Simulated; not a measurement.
## CdPbS2: the effect of functional

Crystal: CdPbS2.

```xyz
4
Lattice="2.0256 1.1695 6.5781 -2.0256 1.1695 6.5781 0.0000 -2.3390 6.5781" Properties=species:S:1:pos:R:3 pbc="T T T"
Pb    0.0000    0.0000    9.8672
Cd    0.0000    0.0000    0.0000
S     0.0000    0.0000    5.1057
S     0.0000    0.0000   14.6287
```

The cell comes from a database or a generator and needn't be the stable form of this composition.

The cell isn't the ideal one: volume scaled by 0.98.

Alike in all runs:

* Program: an electronic-structure code
* Task: single point
* Potentials or basis: all-electron LAPW, scalar-relativistic
* Basis error allowed: 0.002 eV/atom
* k mesh: 8 × 8 × 8
* Occupations: fermi-dirac, width 0.05 eV
* Spin: no spin polarisation

```csv
functional,cutoff,gap on the mesh (eV),pressure (GPa),largest force (eV/Å)
LDA,188 eV (chosen from the basis error),?,?,?
PBEsol,187 eV (chosen from the basis error),0.84,-2.4,0.04
r2SCAN,187 eV (chosen from the basis error),1.23,-0.2,0.01
```

Task: What does the run with functional LDA give?

Result: gap on the mesh 0.77 eV; pressure -4.5 GPa; largest force 0.08 eV/Å.

Caveats: spin-orbit coupling is left out, which as a rule narrows the gap of such compounds by several tenths of an eV.

A k mesh can miss the band edges.

Wall time of the runs with 4 atoms in the input: LDA single point, 11 s; PBEsol single point, 12 s; r2SCAN single point, 15 s. They ran on 2 threads of Intel Xeon 6975P-C (Granite Rapids). This isn't a like-for-like benchmark. The hosts were shared, so the times are rough. The program was a development build.
